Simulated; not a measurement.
# Ge₂+ (quartet): correlated methods under varied settings, part 2 of 2

Gaussian basis; the settings change from run to run. Earlier steps stand in the parts before.

### Step 7. CASSCF(7,5)/6-31G

File in.yaml:

```yaml
crystal:
  periodic: [false, false, false]
  atoms:
    - {symbol: Ge, position_ang: [0.000000, 0.000000, 0.000000]}
    - {symbol: Ge, position_ang: [0.000000, 0.000000, 2.383102]}
basis:
  gaussian: {orbitals: 6-31G}
total_charge: 1
magnetization: {spin_polarized: false, initial_magnetization: 3}
correlation: {active_space: {window: {electrons: 7, orbitals: 5}, states: [{multiplicity: 4, weights: [1, 1, 1]}], root: 1}}
output: {forces: true}
```

Run with:

```bash
dft run in.yaml --threads 1 --pin off --events-out ev --progress --plain --max-ram 2393MiB
```

Log:

```text
Functional definition: HF
  name "HF"
  cite "Fock, Z. Phys. 61, 126 (1930) doi:10.1007/BF01340294"
  parent pbe
  exchange = exact_x
  correlation = 0
843 factors; integrals over basis functions are off by at most 6.2e-8 eV
mean field evaluation 1: about -112920.5415 eV, gradient 5.4e0 eV
mean field evaluation 2: about -112920.5823 eV, gradient 5.4e0 eV
mean field evaluation 4: about -112920.6783 eV, gradient 4.5e-1 eV
mean field evaluation 8: about -112920.6793 eV, gradient 1.4e-5 eV
mean field evaluation 16: about -112920.6800 eV, gradient 5.6e-2 eV
mean field evaluation 32: about -112920.4438 eV, gradient 2.2e0 eV
mean field evaluation 64: about -112919.3882 eV, gradient 5.0e0 eV
mean field -112920.67991245 eV, -4149.7584463966 hartree, gradient 4.2e-6 eV, S^2 3.750000; 8 other end points of the search recorded, 0 dependent functions left out
reference -112920.67991245 eV, -4149.7584463966 hartree; 33, 30 occupied and 25, 28 virtual orbitals, 843 factors
state -112920.57702497 eV, -4149.7546653513 hartree
state -112915.95202847 eV, -4149.5846998651 hartree
state -112915.95202847 eV, -4149.5846998651 hartree
the calculation of the forces begins
Total energy: -112915.95202847 eV, -4149.5846998651 hartree
Atom 0 at     0.000000     0.000000     0.000000 Å, force    -0.000000    -0.000000     3.855323 eV/Å
Atom 1 at     0.000000     0.000000     2.383102 Å, force     0.000000     0.000000    -3.855323 eV/Å
Dipole moment:    -0.000000     0.000000     0.000000 e Å
```

Run time: 21 s. Hardware: 1 thread of Intel Xeon at 2.50GHz, shared host.

From the report: 10 determinants; active occupations (of the averaged states) 2.00, 1.33, 1.33, 1.33, 1.00.

### Step 8. BCCD(T) on UHF/def2-mTZVP

File in.yaml:

```yaml
crystal:
  periodic: [false, false, false]
  atoms:
    - {symbol: Ge, position_ang: [0.000000, 0.000000, 0.000000]}
    - {symbol: Ge, position_ang: [0.000000, 0.000000, 2.383102]}
basis:
  gaussian: {orbitals: def2-mTZVP}
total_charge: 1
magnetization: {spin_polarized: true, initial_magnetization: 3}
correlation: {method: bccd_t, electrons: outside_noble_gas, diis_vectors: 1}
scf: {lower_state_search: light}
output: {forces: true}
```

Launched as before.

Log:

```text
Functional definition: HF
  name "HF"
  cite "Fock, Z. Phys. 61, 126 (1930) doi:10.1007/BF01340294"
  parent pbe
  exchange = exact_x
  correlation = 0
676 factors; integrals over basis functions are off by at most 7.7e-4 eV
mean field evaluation 1: about -112938.7733 eV, gradient 6.3e0 eV
mean field evaluation 2: about -112938.7734 eV, gradient 6.3e0 eV
mean field evaluation 4: about -112939.0369 eV, gradient 9.9e-1 eV
mean field evaluation 8: about -112939.0505 eV, gradient 2.2e-6 eV
mean field evaluation 16: about -112939.0225 eV, gradient 3.7e-1 eV
mean field evaluation 32: about -112937.3602 eV, gradient 8.3e-1 eV
mean field evaluation 64: about -112937.3664 eV, gradient 2.2e-1 eV
mean field evaluation 96: about -112936.4904 eV, gradient 3.7e-3 eV
mean field -112939.05046981 eV, -4150.4335519275 hartree, gradient 6.3e-7 eV, S^2 3.762386; 7 other end points of the search recorded, 0 dependent functions left out
determinant -112939.05046981 eV, -4150.4335519275 hartree, with singles and doubles -112942.72829368 eV, -4150.5687094619 hartree
determinant -112937.36747317 eV, -4150.3717029420 hartree, with singles and doubles -112940.51213169 eV, -4150.4872670108 hartree
determinant -112936.49036149 eV, -4150.3394696821 hartree, with singles and doubles -112939.93834534 eV, -4150.4661807516 hartree
determinant -112935.88459323 eV, -4150.3172081092 hartree, with singles and doubles -112940.00405124 eV, -4150.4685953989 hartree
28 core orbitals not correlated: weight in the atoms' cores, before any rotation towards them, 0.999 or more for the frozen orbitals, at most 0.000 for the correlated occupied ones
reference -112939.05046981 eV, -4150.4335519275 hartree; 5, 2 occupied and 39, 42 virtual orbitals, 676 factors
second order -2.96271485 eV of doubles, -0.00000000 eV of singles
cycle   1  -3.64051768 eV  change   -5.7e-2 eV  update   9.6e-3
cycle   2  -3.64237155 eV  change   -1.9e-3 eV  update   1.6e-3
cycle   3  -3.64180147 eV  change    5.7e-4 eV  update   5.8e-4
cycle   4  -3.64192026 eV  change   -1.2e-4 eV  update   2.0e-4
cycle   5  -3.64182028 eV  change    1.0e-4 eV  update   9.8e-5
cycle   6  -3.64184000 eV  change   -2.0e-5 eV  update   3.7e-5
cycle   7  -3.64182318 eV  change    1.7e-5 eV  update   1.6e-5
cycle   8  -3.64182729 eV  change   -4.1e-6 eV  update   4.9e-6
cycle   9  -3.64182476 eV  change    2.5e-6 eV  update   2.3e-6
cycle  10  -3.64182528 eV  change   -5.2e-7 eV  update   1.0e-6
cycle  11  -3.64182469 eV  change    6.0e-7 eV  update   4.7e-7
cycle  12  -3.64182481 eV  change   -1.2e-7 eV  update   1.5e-7
cycle  13  -3.64182476 eV  change    5.0e-8 eV  update   6.7e-8
perturbative correction -0.19389943 eV, -0.0071256725 hartree
the calculation of the forces begins
Total energy: -112942.88619399 eV, -4150.5745121914 hartree
Atom 0 at     0.000000     0.000000     0.000000 Å, force    -0.000000     0.000000    -0.519465 eV/Å
Atom 1 at     0.000000     0.000000     2.383102 Å, force    -0.000000     0.000000     0.519465 eV/Å
Dipole moment:     0.000000     0.000000    -0.000000 e Å
```

Wall time 33 s (1 thread of Intel Xeon at 2.50GHz, shared host); peak memory 0.28 GiB.

From the report: ⟨S²⟩ of the determinant 3.762 (pure quartet: 3.75); correlation -3.8357 eV; largest double amplitude 0.11.

### Step 9. NEVPT4(SD)(3,5)/6-31G

File in.yaml:

```yaml
crystal:
  periodic: [false, false, false]
  atoms:
    - {symbol: Ge, position_ang: [0.000000, 0.000000, 0.000000]}
    - {symbol: Ge, position_ang: [0.000000, 0.000000, 2.383102]}
basis:
  gaussian: {orbitals: 6-31G}
total_charge: 1
magnetization: {spin_polarized: false, initial_magnetization: 3}
correlation: {method: fic_nevpt4_sd, electrons: outside_noble_gas, active_space: {window: {electrons: 3, orbitals: 5}}}
```

Launched as before.

Log:

```text
Functional definition: HF
  name "HF"
  cite "Fock, Z. Phys. 61, 126 (1930) doi:10.1007/BF01340294"
  parent pbe
  exchange = exact_x
  correlation = 0
502 factors; integrals over basis functions are off by at most 5.2e-4 eV
mean field evaluation 1: about -112920.5767 eV, gradient 5.4e0 eV
mean field evaluation 2: about -112920.5838 eV, gradient 5.4e0 eV
mean field evaluation 4: about -112920.6775 eV, gradient 4.4e-1 eV
mean field evaluation 8: about -112920.6788 eV, gradient 5.0e-7 eV
mean field evaluation 16: about -112920.6793 eV, gradient 5.6e-2 eV
mean field evaluation 32: about -112920.6397 eV, gradient 5.5e-1 eV
mean field -112920.67937303 eV, -4149.7584265733 hartree, gradient 2.6e-6 eV, S^2 3.750000; 8 other end points of the search recorded, 0 dependent functions left out
reference -112920.67876868 eV, -4149.7584043639 hartree; 33, 30 occupied and 25, 28 virtual orbitals, 502 factors
state -112921.08693114 eV, -4149.7734040577 hartree
state -112921.08693114 eV, -4149.7734040577 hartree; corrected -112923.08380941 eV, -4149.8467879805 hartree
Total energy: -112923.08380941 eV, -4149.8467879805 hartree
```

Wall time 16 s (1 thread of Intel Xeon at 2.50GHz, shared host).

From the report: 2 determinants; active occupations 1.00, 0.94, 0.94, 0.06, 0.06.

### Step 10. CCSDT on UHF/def2-SVP

File in.yaml:

```yaml
crystal:
  periodic: [false, false, false]
  atoms:
    - {symbol: Ge, position_ang: [0.000000, 0.000000, 0.000000]}
    - {symbol: Ge, position_ang: [0.000000, 0.000000, 2.383102]}
basis:
  gaussian: {orbitals: def2-SVP}
total_charge: 1
magnetization: {spin_polarized: true, initial_magnetization: 3}
correlation: {method: ccsdt, electrons: outside_noble_gas, diis_vectors: 12}
output: {forces: true}
```

The command is unchanged.

Log:

```text
Functional definition: HF
  name "HF"
  cite "Fock, Z. Phys. 61, 126 (1930) doi:10.1007/BF01340294"
  parent pbe
  exchange = exact_x
  correlation = 0
965 factors; integrals over basis functions are off by at most 1.6e-7 eV
mean field evaluation 1: about -112924.4967 eV, gradient 5.9e0 eV
mean field evaluation 2: about -112924.5827 eV, gradient 5.9e0 eV
mean field evaluation 4: about -112924.8440 eV, gradient 8.9e-1 eV
mean field evaluation 8: about -112924.8571 eV, gradient 2.6e-3 eV
mean field evaluation 16: about -112924.7573 eV, gradient 1.9e-1 eV
mean field evaluation 32: about -112924.8505 eV, gradient 1.3e-1 eV
mean field evaluation 64: about -112923.1335 eV, gradient 1.9e-3 eV
mean field evaluation 96: about -112921.4220 eV, gradient 5.7e0 eV
mean field evaluation 128: about -112922.2668 eV, gradient 4.1e-3 eV
mean field evaluation 160: about -112921.6697 eV, gradient 5.5e-4 eV
mean field -112924.85708575 eV, -4149.9119546839 hartree, gradient 2.7e-6 eV, S^2 3.762095; 7 other end points of the search recorded, 0 dependent functions left out
determinant -112924.85708575 eV, -4149.9119546839 hartree, with singles and doubles -112928.45759664 eV, -4150.0442710187 hartree
determinant -112923.13351420 eV, -4149.8486145977 hartree, with singles and doubles -112926.21636683 eV, -4149.9619073424 hartree
determinant -112922.26678214 eV, -4149.8167627822 hartree, with singles and doubles -112925.66444338 eV, -4149.9416245298 hartree
determinant -112921.66971652 eV, -4149.7948210252 hartree, with singles and doubles -112925.71419932 eV, -4149.9434530266 hartree
28 core orbitals not correlated: weight in the atoms' cores, before any rotation towards them, 0.999 or more for the frozen orbitals, at most 0.000 for the correlated occupied ones
reference -112924.85708575 eV, -4149.9119546839 hartree; 5, 2 occupied and 31, 34 virtual orbitals, 965 factors
second order -2.86583780 eV of doubles, -0.00000000 eV of singles
cycle   1  -3.36793878 eV  change   -5.0e-1 eV  update   8.6e-2
cycle   2  -3.71685854 eV  change   -3.5e-1 eV  update   4.2e-2
cycle   3  -3.80460948 eV  change   -8.8e-2 eV  update   1.7e-2
cycle   4  -3.80342630 eV  change    1.2e-3 eV  update   5.8e-3
cycle   5  -3.80879723 eV  change   -5.4e-3 eV  update   2.1e-3
cycle   6  -3.80761395 eV  change    1.2e-3 eV  update   9.1e-4
cycle   7  -3.80734312 eV  change    2.7e-4 eV  update   2.4e-4
cycle   8  -3.80755777 eV  change   -2.1e-4 eV  update   8.4e-5
cycle   9  -3.80755601 eV  change    1.8e-6 eV  update   2.6e-5
cycle  10  -3.80752165 eV  change    3.4e-5 eV  update   8.9e-6
cycle  11  -3.80752466 eV  change   -3.0e-6 eV  update   3.1e-6
cycle  12  -3.80752902 eV  change   -4.4e-6 eV  update   1.4e-6
cycle  13  -3.80752754 eV  change    1.5e-6 eV  update   6.9e-7
cycle  14  -3.80752687 eV  change    6.7e-7 eV  update   3.1e-7
cycle  15  -3.80752702 eV  change   -1.5e-7 eV  update   1.2e-7
the calculation of the forces begins
Total energy: -112928.66461277 eV, -4150.0518787211 hartree
Atom 0 at     0.000000     0.000000     0.000000 Å, force    -0.000000     0.000000    -0.650165 eV/Å
Atom 1 at     0.000000     0.000000     2.383102 Å, force     0.000000     0.000000     0.650165 eV/Å
Dipole moment:     0.000000    -0.000000    -0.000000 e Å
```

It took 93 s on 1 thread of Intel Xeon at 2.50GHz, shared host; peak memory 0.45 GiB.

From the report: ⟨S²⟩ of the determinant 3.762 (pure quartet: 3.75); correlation -3.8075 eV; T1 0.020; largest double amplitude 0.13.

### Step 11. All runs side by side

```
                                           level         correlated  functions   energy (eV)  time
                           MP2 on UHF/def2-mTZVP  outside noble gas         72  -112942.0132  13 s
                                     CISD/6-31G*  outside noble gas         70  -112927.1492  29 s
                   MRCISD+Q(relaxed)(7,8)/STO-3G            valence         36  -111657.0031  15 s
                        CCSDT on UHF/aug-cc-pVDZ  outside noble gas         72  -112941.4563  44 s
                        CCSD(T) on ROHF/def2-SVP  outside noble gas         64  -112928.6057  24 s
CASSCF(7,5)/6-31G (excited root 1 of an average)                            58  -112915.9520  21 s
                       BCCD(T) on UHF/def2-mTZVP  outside noble gas         72  -112942.8862  33 s
                           NEVPT4(SD)(3,5)/6-31G  outside noble gas         58  -112923.0838  16 s
                           CCSDT on UHF/def2-SVP  outside noble gas         64  -112928.6646  93 s
```

### Step 12. Results

The summary covers parts 1 to 2.

```
quantity                        value
    runs                            9
quickest  MP2 on UHF/def2-mTZVP, 13 s
 slowest  CCSDT on UHF/def2-SVP, 93 s
```

**Reading.** Total energies in different bases, with other cores or another treatment of relativity can't be set against each other. CCSDT on UHF/def2-SVP took 7 times as long as MP2 on UHF/def2-mTZVP; the jobs differ in more than the method.
